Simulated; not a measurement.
**Mg: a scan of SCF settings**

Aim: run Mg with the default SCF settings, then change one group of settings at a time and see what moves: the number of iterations, the state or the numbers. Mg is taken in the measured crystal structure (space group P6_3/mmc), 2 atoms in the cell. Source: COD entry 9013061; the sample's temperature and pressure aren't taken into account.

Program: an electronic-structure code. Level of theory: DFT PBE, PAW, plane waves, scalar-relativistic. These are calculated values, not measurements.

## (1) Starting point

Symmetry: P6_3/mmc, No. 194, hexagonal system. The conventional cell has a = 3.248 Å, b = 3.248 Å, c = 5.277 Å, α = 90.00°, β = 90.00°, γ = 120.00°. Mg (site symmetry -6m2) is surrounded by 12 Mg at 3.24 to 3.25 Å.

Coordinates:

```
CELL_PARAMETERS angstrom
3.24850 0.00000 0.00000
-1.62425 2.81328 0.00000
0.00000 0.00000 5.27720
ATOMIC_POSITIONS crystal
Mg 0.33333 0.66667 0.25000
Mg 0.66667 0.33333 0.75000
```

In tables a label like Mg2 counts atoms in the order of input.yaml; a structure file may count by element.

Changes shown after the default run: Broyden, β 0.7, history 16, no preconditioner; Anderson, β 0.5, history 8, no preconditioner; Fermi–Dirac width 0.0005 eV, no switch to direct minimisation; Anderson, β 1.0, history 4, no preconditioner; iteration limit 8; cutoff 30 eV; linear mixing, β 0.1, no preconditioner; one k-point (Gamma), no switch to direct minimisation; Broyden, β 0.7, history 3, no preconditioner.

The search for lower states is off throughout, and inputs that name a mixer don't switch to direct minimisation unless they say so. Spin polarisation is off.

## (2) Default SCF settings

input.yaml

```yaml
crystal:
  lattice:
    - [3.24849847, 0.0, 0.0]
    - [-1.62424924, 2.8132822, 0.0]
    - [0.0, 0.0, 5.2772]
  atoms:
    - { symbol: Mg, position: [0.33333333, 0.66666667, 0.25] }
    - { symbol: Mg, position: [0.66666667, 0.33333333, 0.75] }
hamiltonian:
  xc: pbe
  pseudopotentials: { kind: paw }
basis:
  ecutwfc: 420
kpoints:
  mp_grid: { grid: [10, 10, 5] }
scf:
  occupations: { method: fermi_dirac, width: 0.05 }
  lower_state_search: "off"
output:
  forces: true
  stress: true
```

Command:

```sh
$ dft run input.yaml --threads 2 --pin off --max-ram 5120MiB --backend cpu --events-out ev --progress --plain --runs-dir out
```

After this run come: Broyden, β 0.7, history 16, no preconditioner; Anderson, β 0.5, history 8, no preconditioner; Fermi–Dirac width 0.0005 eV, no switch to direct minimisation; Anderson, β 1.0, history 4, no preconditioner; Iteration limit 8; Cutoff 30 eV; Linear mixing, β 0.1, no preconditioner; One k-point (Gamma), no switch to direct minimisation; Broyden, β 0.7, history 3, no preconditioner.

Q: What does this run give, and which of the planned changes alter effort or result? Wanted: largest shift of the free energy by occupations, cutoff, mesh or field.

The runs gave:

| quantity | value |
| --- | --- |
| default run | 6 iterations, with no gap on the k-mesh |
| fewest iterations to that state among the runs shown | 4 (Broyden, β 0.7, history 16, no preconditioner) |
| most iterations to it | 37 (linear mixing, β 0.1, no preconditioner) |
| runs that end in another state, among changes of path alone | 0 |
| largest shift of the free energy by occupations, cutoff, mesh or field | +943637 meV/atom (cutoff 30 eV) |

What this shows: The default and the runs that change only the path, 7 in all, end in one state, in 4 to 37 iterations. Occupations, cutoff, mesh and fields change the problem that is solved, not just the path; the largest shift here is that of “cutoff 30 eV”. Counts include iterations that the program adds to test a close, so a difference of one or two ranks nothing. The starting density is a sum of atomic densities corrected by a trained network, so it is already close to self-consistency.

**Sources of the measured values.**

Magnesium, hexagonal close-packed (P6₃/mmc)

Q: What is the spacing of the hexagonal planes?
A: STEM fringes in the Mg layers of a Mg/Co multilayer give c/2 = 0.26 ± 0.01 nm, matching bulk Mg [3]. This agrees with the hexagonal close-packed structure but is too coarse to test a computed c.

Q: How stiff is it?
A: Nanoindentation of a diamond-polished polycrystal gives a Young modulus of 38 ± 2 GPa [2], below the usual 45 GPa or so.

Q: How well does it conduct?
A: At room temperature, a film on glass has a resistivity of 5.69 ± 0.06 μΩ cm, above the usual 4.4 μΩ cm or so, probably because of surface oxide or impurities [1]. Phonons and defects supply all of this, so a static, perfect crystal would show none.

Q: What do core-level spectra show?
A: XPS of an argon-sputtered film puts Mg 2p at 48.7 eV [6], a doubtful value about 1 eV below the usual one. In ball-milled Mg(B₃H₈)₂–MgH₂, a small, broad X-ray absorption peak near 1300 eV is assigned to metallic Mg at the surface [5].

Q: How does its deposition compare with sodium's?
A: In tetrahydrofuran, cyclic voltammetry places Mg deposition 0.57 V above that of Na [4], which is not a difference of standard potentials.

Sources

[1] "The highly tunable Mg-Ni-H switchable mirror system" (2005, arXiv:cond-mat/0503147)
[2] "Enhancing Magnesium Bioactivity for Biomedical Applications: Effects of Laser Texturing and Sandblasting on Surface Properties" (2024, doi:10.3390/ma17204978)
[3] "Investigation of the thermal stability of Mg/Co periodic multilayers for EUV applications" (2011, arXiv:1112.1292)
[4] "Magnesium-Sodium Hybrid Battery With High Voltage, Capacity and Cyclability" (2018, doi:10.3389/fchem.2018.00611)
[5] "Thermal Conversion of Unsolvated Mg(B3H8)2 to BH4– in the Presence of MgH2" (2021, doi:10.1021/acsaem.1c00159)
[6] "Destabilized Passivation Layer on Magnesium-Based Intermetallics as Potential Anode Active Materials for Magnesium Ion Batteries" (2019, doi:10.3389/fchem.2019.00007)

Run times: 10 timed runs behind this (inputs of 2 atoms) took 0.2 to 1.8 s of wall time each (median 0.64 s), on 2 threads of Arm Neoverse V1. The hosts were shared with other jobs. The program was a development build.
